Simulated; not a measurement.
# Sc3Ta: what a guessed cell relaxes into, part 3 of 3

The task: take a trial cell of Sc3Ta to zero force and stress.

DFT PBE, scalar-relativistic, plane waves, PAW. Earlier steps stand in the parts before.

## 4. Spin check on a coarse mesh

File input.yaml:

```yaml
crystal:
  lattice:
    - [6.3987927601, 0.0, 0.0]
    - [-3.1993963801, 5.5415170838, 0.0]
    - [0.0, 0.0, 4.9966571255]
  atoms:
    - { symbol: Sc, position: [0.3462193021, 0.1731096511, 0.75], spin: 1.0 }
    - { symbol: Sc, position: [0.8268903489, 0.1731096511, 0.75], spin: 1.0 }
    - { symbol: Sc, position: [0.8268903489, 0.6537806979, 0.75], spin: 1.0 }
    - { symbol: Sc, position: [0.6537806979, 0.8268903489, 0.25], spin: 1.0 }
    - { symbol: Sc, position: [0.1731096511, 0.8268903489, 0.25], spin: 1.0 }
    - { symbol: Sc, position: [0.1731096511, 0.3462193021, 0.25], spin: 1.0 }
    - { symbol: Ta, position: [0.6666666667, 0.3333333333, 0.25] }
    - { symbol: Ta, position: [0.3333333333, 0.6666666667, 0.75] }
basis:
  ecutwfc: 420
kpoints:
  mp_grid: { grid: [3, 3, 4] }
hamiltonian:
  xc: pbe
scf:
  occupations: { method: gaussian, width: 0.1 }
  lower_state_search: "off"
output:
  forces: true
  stress: true
  eigenvalues: true
  populations: true
magnetization:
  spin_polarized: true
```

The run is started by

```
$ dft run input.yaml --threads 1 --pin off --max-ram 2560MiB --backend cpu --events-out ev --progress --plain --runs-dir out
```

What it wrote, cut to the lines that bear on the results:

```text
[...]
SCF converged after 21 iterations
Magnetization: -0.0001 μB (46.0000 up, 46.0000 down)
Absolute magnetization: 0.0001 μB (∫|ρ↑−ρ↓|, with the PAW one-centre terms)
Spin contamination: 0.0000 ħ² per cell (⟨S²⟩ above its minimum at these occupations)
[...]
Free energy (F): -32678.278201 eV
[...]
E sigma→0 (E₀):  -32678.241891 eV
Entropy (-TS):   -0.072620 eV (-9.077 meV/atom)
Fermi energy:    11.483716 eV
[...]
  P = ⅓ Tr σ = -0.0570 GPa (-0.570 kbar)
--- Band table (eV; the first three rows and the last of 18) ---
[...]
--- Löwdin populations: 8 sites ---
  site symbol       q [e]    m [muB]
     0     Sc     10.7877    -0.0000
     1     Sc     10.7877    -0.0000
     2     Sc     10.7877    -0.0000
     3     Sc     10.7877    -0.0000
     4     Sc     10.7877    -0.0000
     5     Sc     10.7877    -0.0000
     6     Ta     13.2115     0.0000
     7     Ta     13.2115     0.0000
  spilling = 0.009245 (of n_electrons = 92.000000)
```

It took 31 s on 1 thread of Intel Xeon at 2.70GHz, shared host; peak memory 0.58 GiB.

By site:

```
atom  Löwdin electrons
 Sc1             10.79
 Sc2             10.79
 Sc3             10.79
 Sc4             10.79
 Sc5             10.79
 Sc6             10.79
 Ta7             13.21
 Ta8             13.21
```

The Löwdin counts miss 0.85 of the 92 electrons, which the atomic orbitals do not span, so they are no charges.

The same cell is solved with trial moments on Sc. The largest site moment that stays is 0.00 μB and the cell's total 0.00 μB. The workflow keeps spin only above 0.25 μB on a site, so the next run goes without spin.

## 5. Final relaxation

The end of the coarse run is made exact in the group found at a tolerance of 0.06 Å and reduced to its primitive cell.

File input.yaml:

```yaml
crystal:
  lattice:
    - [6.3987927601, 0.0, 0.0]
    - [-3.1993963801, 5.5415170838, 0.0]
    - [0.0, 0.0, 4.9966571255]
  atoms:
    - { symbol: Sc, position: [0.3462193021, 0.1731096511, 0.75] }
    - { symbol: Sc, position: [0.8268903489, 0.1731096511, 0.75] }
    - { symbol: Sc, position: [0.8268903489, 0.6537806979, 0.75] }
    - { symbol: Sc, position: [0.6537806979, 0.8268903489, 0.25] }
    - { symbol: Sc, position: [0.1731096511, 0.8268903489, 0.25] }
    - { symbol: Sc, position: [0.1731096511, 0.3462193021, 0.25] }
    - { symbol: Ta, position: [0.6666666667, 0.3333333333, 0.25] }
    - { symbol: Ta, position: [0.3333333333, 0.6666666667, 0.75] }
basis:
  ecutwfc: 420
kpoints:
  mp_grid: { grid: [6, 6, 8] }
hamiltonian:
  xc: pbe
scf:
  occupations: { method: gaussian, width: 0.1 }
output:
  forces: true
  stress: true
  eigenvalues: true
  write_density: true
  write_potential: true
  elf: true
  volumetric_format: npy
relax:
  adjacent_minimum: "off"
  f_tol: 0.01
  max_steps: 80
  cell: { stress_tol: 0.05 }
```

The run is started by

```
$ dft run input.yaml --threads 1 --pin off --max-ram 2560MiB --backend cpu --events-out ev --progress --plain --runs-dir out
```

What it wrote:

```text
Warning: RAYON_NUM_THREADS=1 ignored (pool sized by the plan → 1); use --threads N
[... 9 set-up lines as earlier in the session ...]
Crystal: 8 atoms, lattice volume = 177.177 Å³
Basis set: ecut = 420 eV, 3485 PW (Γ), exchange–correlation on 90×90×72 points (8 copies of the dense FFT grid, shifted against one another)
Bands: 56, of which v1, the nominal top of the filled ones, is band 46 counted from 1 (45 counted from 0)
[... 1 set-up line as earlier in the session ...]
Space group: P63/mmc (ITA 194), of the structure as read, at distance tolerance 5.6e-5 Å
k-points: 35 of 288
[... 8 set-up lines as earlier in the session ...]
SCF iter   1: F=—  HF=-32678.327397 eV  |F-HF|=—  |Δ(HF+E_count)|=         —  Δρ=4.33e-3  dr2=4.89e-2  ethr=1.77e-3  ⟨swp⟩=6.8  Hψ=8102  notcnv=0
preconditioner: auto → Kerker (q_TF=auto, 2.446 Å⁻¹)  [metal: Δε(μ)=0.023 eV  Ē_g=2.529 eV  σ=0.100 eV  W_gap=0.13  n_scr=44 (ndim 8)  ℏωp=14.8 eV  f_vac=0.000  D(μ)=9.16/eV (n_scr^D=82)]
SCF iter   2: F=—  HF=-32678.327792 eV  |F-HF|=—  |Δ(HF+E_count)|=   3.95e-4  Δρ=2.74e-3  dr2=2.30e-2  ethr=5.31e-5  ⟨swp⟩=1.4  Hψ=2313  notcnv=0  defer=1
SCF iter   3: F=—  HF=-32678.325740 eV  |F-HF|=—  |Δ(HF+E_count)|=   2.05e-3  Δρ=6.32e-4  dr2=1.52e-3  ethr=2.50e-5  ⟨swp⟩=2.1  Hψ=2373  notcnv=0  defer=1
SCF iter   4: F=—  HF=-32678.325603 eV  |F-HF|=—  |Δ(HF+E_count)|=   1.37e-4  Δρ=2.56e-4  dr2=1.76e-4  ethr=1.65e-6  ⟨swp⟩=2.0  Hψ=2098  notcnv=0  defer=1
SCF iter   5: F=—  HF=-32678.325579 eV  |F-HF|=—  |Δ(HF+E_count)|=   2.35e-5  Δρ=4.99e-5  dr2=5.12e-6  ethr=1.92e-7  ⟨swp⟩=2.0  Hψ=2232  notcnv=0  defer=1
SCF iter   6: F=—  HF=-32678.325439 eV  |F-HF|=—  |Δ(HF+E_count)|=   1.41e-4  Δρ=1.15e-5  dr2=2.99e-7  ethr=5.57e-9  ⟨swp⟩=2.0  Hψ=2284  notcnv=0  defer=2
SCF iter   7: F=-32678.325439 eV  HF=-32678.325439 eV  |F-HF|=9.24e-9  |Δ(HF+E_count)|=   4.35e-9  Δρ=3.49e-6  dr2=2.06e-8  ethr=1.09e-10  ⟨swp⟩=13.5  Hψ=12297  notcnv=0
SCF 1 converged in 7 iterations: F = -32678.325439 eV  dr2 = 2.06e-8
relax step   1: F+E_penalty+E_count = -32678.32543855 eV  Δ(F+E_penalty+E_count) = +0.000e0 eV  max|allowed force component| = 4.144e-2 eV/Å  Δτ_max = 0.0000 Å  P = -0.017 GPa  Ω = 177.177 Å³  (7 SCF iters, dr2 threshold 1.00e-7 eV, accepted)
Crystal: 8 atoms, lattice volume = 176.886 Å³
Basis set: ecut = 420 eV, 3461 PW (Γ), exchange–correlation on 90×90×72 points (8 copies of the dense FFT grid, shifted against one another)
[... 2 set-up lines as earlier in the session ...]
iter 1 solved again at ethr=1.81e-5 eV; its pass at ethr=3.10e-3 eV (dr2=1.66e-2 eV) is discarded
SCF iter   1: F=—  HF=-32678.329899 eV  |F-HF|=—  |Δ(HF+E_count)|=         —  Δρ=1.34e-3  dr2=1.66e-2  ethr=1.81e-5  ⟨swp⟩=1.0  Hψ=8777  notcnv=0
preconditioner: auto → Kerker (q_TF=auto, 2.447 Å⁻¹)  [metal: Δε(μ)=0.016 eV  Ē_g=2.519 eV  σ=0.100 eV  W_gap=0.09  n_scr=44 (ndim 8)  ℏωp=14.8 eV  f_vac=0.000  D(μ)=9.47/eV (n_scr^D=82)]
SCF iter   2: F=—  HF=-32678.328288 eV  |F-HF|=—  |Δ(HF+E_count)|=   1.61e-3  Δρ=6.57e-4  dr2=3.96e-3  ethr=1.80e-5  ⟨swp⟩=1.0  Hψ=1960  notcnv=0
SCF iter   3: F=—  HF=-32678.327632 eV  |F-HF|=—  |Δ(HF+E_count)|=   6.55e-4  Δρ=1.21e-4  dr2=1.03e-4  ethr=4.31e-6  ⟨swp⟩=2.0  Hψ=2307  notcnv=0
SCF iter   4: F=—  HF=-32678.327450 eV  |F-HF|=—  |Δ(HF+E_count)|=   1.82e-4  Δρ=2.36e-5  dr2=1.59e-6  ethr=1.12e-7  ⟨swp⟩=2.0  Hψ=2416  notcnv=0
iter 5 did not close the SCF: its close was put off for the readings that it lacked (scf_convergence_deferred on its scf_iter line)
SCF iter   5: F=-32678.327450 eV  HF=-32678.327450 eV  |F-HF|=2.05e-8  |Δ(HF+E_count)|=   1.41e-7  Δρ=6.40e-6  dr2=8.71e-8  ethr=1.73e-9  ⟨swp⟩=2.0  Hψ=2416  notcnv=0
SCF iter   6: F=-32678.327450 eV  HF=-32678.327450 eV  |F-HF|=1.13e-9  |Δ(HF+E_count)|=   6.98e-9  Δρ=1.23e-6  dr2=2.95e-9  ethr=9.47e-11  ⟨swp⟩=7.1  Hψ=11602  notcnv=0
SCF 2 converged in 6 iterations: F = -32678.327450 eV  dr2 = 2.95e-9
relax step   2: F+E_penalty+E_count = -32678.32745022 eV  Δ(F+E_penalty+E_count) = -2.012e-3 eV  max|allowed force component| = 3.529e-2 eV/Å  Δτ_max = 0.0094 Å  P = -0.004 GPa  Ω = 176.886 Å³  energy of the carried Pulay correction = +5.615e-5 eV  (6 SCF iters, dr2 threshold 4.17e-7 eV, accepted)
Crystal: 8 atoms, lattice volume = 176.953 Å³
iter 1 solved again at ethr=3.53e-6 eV; its pass at ethr=3.10e-3 eV (dr2=3.25e-3 eV) is discarded
SCF iter   1: F=—  HF=-32678.328506 eV  |F-HF|=—  |Δ(HF+E_count)|=         —  Δρ=5.77e-4  dr2=3.26e-3  ethr=3.53e-6  ⟨swp⟩=1.3  Hψ=6861  notcnv=0
preconditioner: auto → Kerker (q_TF=auto, 2.447 Å⁻¹)  [metal: Δε(μ)=0.023 eV  Ē_g=2.523 eV  σ=0.100 eV  W_gap=0.13  n_scr=44 (ndim 8)  ℏωp=14.8 eV  f_vac=0.000  D(μ)=8.82/eV (n_scr^D=70)]
SCF iter   2: F=—  HF=-32678.328196 eV  |F-HF|=—  |Δ(HF+E_count)|=   3.10e-4  Δρ=2.84e-4  dr2=8.16e-4  ethr=3.53e-6  ⟨swp⟩=1.0  Hψ=1961  notcnv=0
SCF iter   3: F=—  HF=-32678.328073 eV  |F-HF|=—  |Δ(HF+E_count)|=   1.24e-4  Δρ=4.99e-5  dr2=1.44e-5  ethr=8.87e-7  ⟨swp⟩=2.0  Hψ=2357  notcnv=0
SCF iter   4: F=—  HF=-32678.327913 eV  |F-HF|=—  |Δ(HF+E_count)|=   1.59e-4  Δρ=8.39e-6  dr2=2.97e-7  ethr=1.57e-8  ⟨swp⟩=2.0  Hψ=2443  notcnv=0
iter 5 did not close the SCF: its close was put off for the readings that it lacked (scf_convergence_deferred on its scf_iter line)
SCF iter   5: F=-32678.327913 eV  HF=-32678.327913 eV  |F-HF|=8.51e-9  |Δ(HF+E_count)|=   3.33e-8  Δρ=2.69e-6  dr2=2.03e-8  ethr=3.23e-10  ⟨swp⟩=2.1  Hψ=2406  notcnv=0
SCF iter   6: F=-32678.327913 eV  HF=-32678.327913 eV  |F-HF|=2.87e-10  |Δ(HF+E_count)|=   3.53e-9  Δρ=5.69e-7  dr2=5.44e-10  ethr=2.21e-11  ⟨swp⟩=6.2  Hψ=10664  notcnv=0
SCF 3 converged in 6 iterations: F = -32678.327913 eV  dr2 = 5.44e-10
relax step   3: F+E_penalty+E_count = -32678.32791330 eV  Δ(F+E_penalty+E_count) = -4.631e-4 eV  max|allowed force component| = 8.649e-5 eV/Å  Δτ_max = 0.0040 Å  P = +0.007 GPa  Ω = 176.953 Å³  energy of the carried Pulay correction = +4.307e-5 eV  (6 SCF iters, dr2 threshold 7.78e-8 eV, accepted)
[... 1 set-up line as earlier in the session ...]
iter 1 solved again at ethr=3.36e-6 eV; its pass at ethr=3.10e-3 eV (dr2=3.09e-3 eV) is discarded
SCF iter   1: F=—  HF=-32678.328015 eV  |F-HF|=—  |Δ(HF+E_count)|=         —  Δρ=3.35e-5  dr2=8.93e-8  ethr=3.36e-6  ⟨swp⟩=3.7  Hψ=12541  notcnv=0
eigensolver tolerance schedule: the retry pair's looser diagonalisation over-reported the residual by 34580.68 of it (diagonalisation noise at an unbounded share of the residual, at the tolerance the schedule requests for it); recorded, not acted on — ethr = c·dr2/N_el stays at c = 1.0e-1
preconditioner: auto → Kerker (q_TF=auto, 2.447 Å⁻¹)  [metal: Δε(μ)=0.007 eV  Ē_g=2.522 eV  σ=0.100 eV  W_gap=0.04  n_scr=44 (ndim 8)  ℏωp=14.8 eV  f_vac=0.000  D(μ)=8.94/eV (n_scr^D=82)]
SCF iter   2: F=—  HF=-32678.327869 eV  |F-HF|=—  |Δ(HF+E_count)|=   1.45e-4  Δρ=1.70e-5  dr2=3.49e-8  ethr=9.71e-11  ⟨swp⟩=3.4  Hψ=4094  notcnv=0
SCF iter   3: F=—  HF=-32678.327871 eV  |F-HF|=—  |Δ(HF+E_count)|=   1.17e-6  Δρ=6.70e-6  dr2=2.75e-9  ethr=3.79e-11  ⟨swp⟩=2.0  Hψ=2256  notcnv=0
SCF iter   4: F=—  HF=-32678.327871 eV  |F-HF|=—  |Δ(HF+E_count)|=   2.15e-7  Δρ=3.17e-7  dr2=5.09e-10  ethr=2.99e-12  ⟨swp⟩=2.0  Hψ=2498  notcnv=0
iter 5 did not close the SCF: its close was put off for the readings that it lacked (scf_convergence_deferred on its scf_iter line)
SCF iter   5: F=-32678.327871 eV  HF=-32678.327871 eV  |F-HF|=6.91e-11  |Δ(HF+E_count)|=    0.00e0  Δρ=1.17e-7  dr2=6.40e-11  ethr=1.00e-12  ⟨swp⟩=1.0  Hψ=1958  notcnv=0
SCF iter   6: F=-32678.327871 eV  HF=-32678.327871 eV  |F-HF|=7.28e-12  |Δ(HF+E_count)|=  2.91e-11  Δρ=2.86e-8  dr2=2.49e-12  ethr=1.00e-12  ⟨swp⟩=4.8  Hψ=7689  notcnv=0
SCF 4 converged in 6 iterations: F = -32678.327871 eV  dr2 = 2.49e-12
relax step   4: F+E_penalty+E_count = -32678.32787077 eV  Δ(F+E_penalty+E_count) = +4.253e-5 eV  max|allowed force component| = 9.078e-5 eV/Å  Δτ_max = 0.0000 Å  P = +0.007 GPa  Ω = 176.953 Å³  stress off target by 1.36e-2 GPa  SCF on the basis re-selected at this cell (its energy is not comparable with the rows above)  (6 SCF iters)
basis re-selected at this cell: Δ(F+E_penalty+E_count) = +4.253e-5 eV, ΔP = -0.000 GPa vs the last step (what re-selecting the basis moved, of the pressure what is left beyond the Pulay correction that the steps carried, after the strain that the cell walked since its last selection, with what the two solves' SCF thresholds leave and, on support functions, any second-order correction that the steps lacked; it is no measure of the basis error at this ecutwfc). This SCF's stress stands 1.36e-2 GPa from its target on what of the cell is left free (relax.cell.stress_tol is 5.00e-2 GPa) and its largest allowed force component is 9.08e-5 eV/Å (relax.f_tol is 1.00e-2 eV/Å): within both
SCF converged after 6 iterations
Free energy (F): -32678.327871 eV
Harris-Foulkes:  -32678.327871 eV  (|F-HF|=7.28e-12)
Internal energy: -32678.283174 eV  (E = F + TS)
E sigma→0 (E₀):  -32678.305522 eV
Entropy (-TS):   -0.044697 eV (-5.587 meV/atom)
Fermi energy:    11.535010 eV
--- Per-component energies (eV) ---
  E_band       = -1243.645974
  E_kinetic    = 2294.030223
  E_local      = -6187.073559  (includes V_loc(G=0)·N_el)
  E_nonlocal   = 526.490896
  E_hartree    = 2111.482488
  E_xc         = -1061.012097
  E_vxc        = -1180.564492  (∫ρ·V_xc dr)
  E_paw        = -22524.506649  (= ΣΔE_a)
  E_vpaw       = -919.494322  (= ΣTr[D̂ρ^β])
  E_aug_tail   = 0.000354  (compensation charges beyond the density's cutoff)
  E_ewald      = -7837.694829
  E_smearing   = -0.044697  (= −TS)
  E_closure    = 0.000000  (closes the sum)
  Σ components = -32678.327871   (vs F -32678.327871, Δ=0.00e0)
--- Forces (eV/Å), atoms counted from 1 ---
  atom   1  Sc     0.00007862     0.00004539     0.00000000
  atom   2  Sc    -0.00007862     0.00004539     0.00000000
  atom   3  Sc     0.00000000    -0.00009078     0.00000000
  atom   4  Sc    -0.00007862    -0.00004539     0.00000000
  atom   5  Sc     0.00007862    -0.00004539     0.00000000
  atom   6  Sc    -0.00000000     0.00009078     0.00000000
  atom   7  Ta    -0.00000000    -0.00000000     0.00000000
  atom   8  Ta     0.00000000     0.00000000     0.00000000
  max |Σ_I F_I| component: 2.30e-18 eV/Å
--- Stress (GPa, compression-positive) ---
        0.003807      -0.000000       0.000000
       -0.000000       0.003807       0.000000
        0.000000       0.000000       0.013580
  P = ⅓ Tr σ = 0.0071 GPa (0.071 kbar)
--- Band table (eV; the first three rows and the last of 35) ---
  k-point 0: bands = ["-56.0114", "-56.0112", "-37.5436", "-37.4842", "-37.4842", "-37.4821", "-37.4544", "-37.4544", "-22.5162", "-22.5092", "-22.4939", "-22.4939", "-22.4865", "-22.4865", "-16.4224", "-16.3378", "-16.3270", "-16.2136", "-16.2136", "-16.2113", "-16.2113", "-16.2042", "-16.2042", "-16.0837", "-16.0444", "-16.0444", "-16.0003", "-16.0003", "-15.9903", "-15.9732", "-15.9732", "-15.9452", "5.7335", "8.9413", "9.3575", "9.6789", "9.6789", "9.9080", "9.9080", "10.0474", "10.1004", "10.1004", "10.8243", "10.8921", "11.3445", "11.3445", "12.2665", "12.2665", "12.4046", "12.8151", "13.0168", "13.0168", "13.0688", "13.0688", "13.2012", "13.3371"]
  k-point 1: bands = ["-56.0114", "-56.0112", "-37.5413", "-37.4845", "-37.4831", "-37.4831", "-37.4556", "-37.4556", "-22.5156", "-22.5092", "-22.4938", "-22.4938", "-22.4870", "-22.4870", "-16.4193", "-16.3608", "-16.2952", "-16.2535", "-16.2535", "-16.2156", "-16.2156", "-16.1632", "-16.1632", "-16.0785", "-16.0419", "-16.0419", "-16.0039", "-16.0003", "-16.0003", "-15.9716", "-15.9716", "-15.9505", "5.8528", "8.8855", "9.3139", "9.5106", "9.5106", "9.8964", "9.8964", "10.0807", "10.3826", "10.3826", "10.7914", "10.9484", "11.2275", "11.2275", "12.2725", "12.4432", "12.4432", "12.9103", "12.9466", "12.9466", "13.1336", "13.1336", "13.2291", "13.2739"]
  k-point 2: bands = ["-56.0113", "-56.0112", "-37.5348", "-37.4913", "-37.4798", "-37.4798", "-37.4588", "-37.4588", "-22.5142", "-22.5094", "-22.4935", "-22.4935", "-22.4882", "-22.4882", "-16.4113", "-16.3783", "-16.2813", "-16.2813", "-16.2523", "-16.2418", "-16.2418", "-16.1131", "-16.1131", "-16.0636", "-16.0413", "-16.0382", "-16.0382", "-15.9995", "-15.9995", "-15.9699", "-15.9699", "-15.9657", "6.1999", "8.6356", "9.2606", "9.3550", "9.3550", "9.8161", "9.8161", "10.0608", "10.6987", "10.8404", "10.8404", "11.1121", "11.1121", "11.2456", "12.0592", "12.7837", "12.7837", "12.8265", "12.8265", "12.9770", "13.0112", "13.1417", "13.2619", "13.2619"]
  k-point 34: bands = ["-56.0113", "-56.0113", "-37.5002", "-37.5002", "-37.4824", "-37.4824", "-37.4693", "-37.4693", "-22.5112", "-22.5112", "-22.4894", "-22.4894", "-22.4890", "-22.4890", "-16.2897", "-16.2897", "-16.2813", "-16.2813", "-16.2460", "-16.2460", "-16.1807", "-16.1807", "-16.1208", "-16.1208", "-16.0897", "-16.0897", "-16.0389", "-16.0389", "-15.9956", "-15.9956", "-15.9751", "-15.9751", "8.3628", "8.3628", "9.2450", "9.2450", "9.2946", "9.2946", "10.6770", "10.6770", "10.8120", "10.8120", "11.3123", "11.3123", "11.4183", "11.4183", "11.8036", "11.8036", "11.8713", "11.8713", "12.4059", "12.4059", "12.4799", "12.4799", "12.6196", "12.6196"]
--- Relaxed structure (3 steps of the walk, 3 accepted, 1 SCFs on fresh bases) ---
  F+E_penalty+E_count = -32678.32787077 eV   max|allowed force component| = 9.078e-5 eV/Å   (the final SCF, on the basis selected at the relaxed cell)
  cell:  # Å, volume = 176.9534 Å³
    - [6.380506383129428, 2.8785016286484254e-11, 0.0]
    - [-3.1902531915896426, 5.5256806167844585, 0.0]
    - [0.0, 0.0, 5.019008897308137]
  atoms:
    - { symbol: Sc, position: [0.34524884938873035, 0.17262442469436518, 0.75] }
    - { symbol: Sc, position: [0.8273755753056349, 0.1726244246943652, 0.75] }
    - { symbol: Sc, position: [0.8273755753056349, 0.6547511506112695, 0.75] }
    - { symbol: Sc, position: [0.6547511506112696, 0.8273755753056349, 0.25] }
    - { symbol: Sc, position: [0.17262442469436518, 0.8273755753056349, 0.25] }
    - { symbol: Sc, position: [0.1726244246943652, 0.3452488493887304, 0.25] }
    - { symbol: Ta, position: [0.6666666666666667, 0.3333333333333333, 0.25] }
    - { symbol: Ta, position: [0.3333333333333333, 0.6666666666666669, 0.75] }
```

Wall time 93 s (1 thread of Intel Xeon at 2.70GHz, shared host); peak memory 0.63 GiB.

Step by step:

```csv
step,energy from step 1 (eV/cell),largest force component (eV/Å),pressure (GPa),volume (Å³)
1,0.0000,0.0414,-0.02,177.18
2,-0.0020,0.0353,0.00,176.89
3,-0.0025,0.0001,0.01,176.95
4,-0.0024,0.0001,0.01,176.95
```

Step 1 is the start. Step 4 repeats the geometry before it on a plane-wave basis chosen anew for that cell, so its energy need not be comparable with the rows above.

|  | before | after | change |
| --- | --- | --- | --- |
| a (Å) | 6.399 | 6.381 | -0.3 % |
| b (Å) | 6.399 | 6.381 | -0.3 % |
| c (Å) | 4.997 | 5.019 | +0.4 % |
| volume (Å³/atom) | 22.15 | 22.12 | -0.1 % |
| shortest distance (Å) | 3.065 | 3.074 | +0.3 % |
| space group (0.01 Å) | P6_3/mmc | P6_3/mmc | same |

Forces and stress were held to the start's 24 operations: a distortion of lower symmetry was not tested.

Density in a lattice plane of the grid's cell (edges 6.38 and 6.38 Å, at 0.250 of the third edge), which holds Sc and Ta.

Ten even steps from '0' (0.09 e/Å³) to '9' (7.34 e/Å³):
```
000012210000000022210000
000367630000001467410000
003799720000015998410000
015998410000037996200000
025763000000036752000000
012210000000012210000000
000000000000000000000000
000000000000000000000000
000000000000000000000000
000000000000000000100000
000124420000000123320000
001478730000001455531000
014899620000014555520000
025886200000035555310000
014541000000135553100000
001100000000012210000000
000000000000000000000000
000000000000000000000000
000000000000000000000000
000000000000000000000000
```
Columns run along the first of these edges and rows up along the second, over one cell in 24 and 20 even steps from the bottom left corner. Atoms in the plane (fractional): Sc at (0.65, 0.83), Sc at (0.17, 0.83), Sc at (0.17, 0.35), Ta at (0.67, 0.33).

ELF in the same plane.

Ten even steps from '0' (0.06) to '9' (0.76):
```
200268873002201478861012
004987994001016988972012
039723882010069515961021
179426950110387238821341
289899512421599898214741
168863136620378852159951
012100367520012102699851
000012333310000135677642
221000110001222333333333
420013531002432124542123
201589983013322588974123
016975894013227976994122
059503972132269503983232
179548831442388327953441
279997215853589898535751
146641159953368863369951
000002699852223223699841
000124666643211235666531
222211111223333222111222
321001220013431002210012
```
Columns run along the first of these edges and rows up along the second, over one cell in 24 and 20 even steps from the bottom left corner. Atoms in the plane (fractional): Sc at (0.65, 0.83), Sc at (0.17, 0.83), Sc at (0.17, 0.35), Ta at (0.67, 0.33).

Both are smooth fields of the valence electrons: close to the nuclei they are not physical.

The highest ELF values outside the cores: 0.78 between the atoms, 1.8 Å from Sc.

## 6. What came out

What follows sums up all 3 parts. Changes of volume or cell count from the first structure of part 1.

```
                              quantity                                                                       value
symmetry at the end (tolerance 0.05 Å)                                              space group P6_3/mmc (No. 194)
                     conventional cell  a = 6.381 Å, b = 6.381 Å, c = 5.019 Å, α = 90.00°, β = 90.00°, γ = 120.00°
                                volume                                                               22.12 Å³/atom
              energy over the elements                                                               +0.13 eV/atom
                       gap on the mesh                                                                none (metal)
```

The space group P6_3/mmc (No. 194) is kept, and the volume per atom shrinks by 8.0 % from the first guess. The formation energy is positive, so the separate elements lie lower. No finished test with a distortion of lower symmetry is shown, so the end may be a saddle point. The runs treat Ta without spin-orbit coupling. Other magnetic orders were not searched.
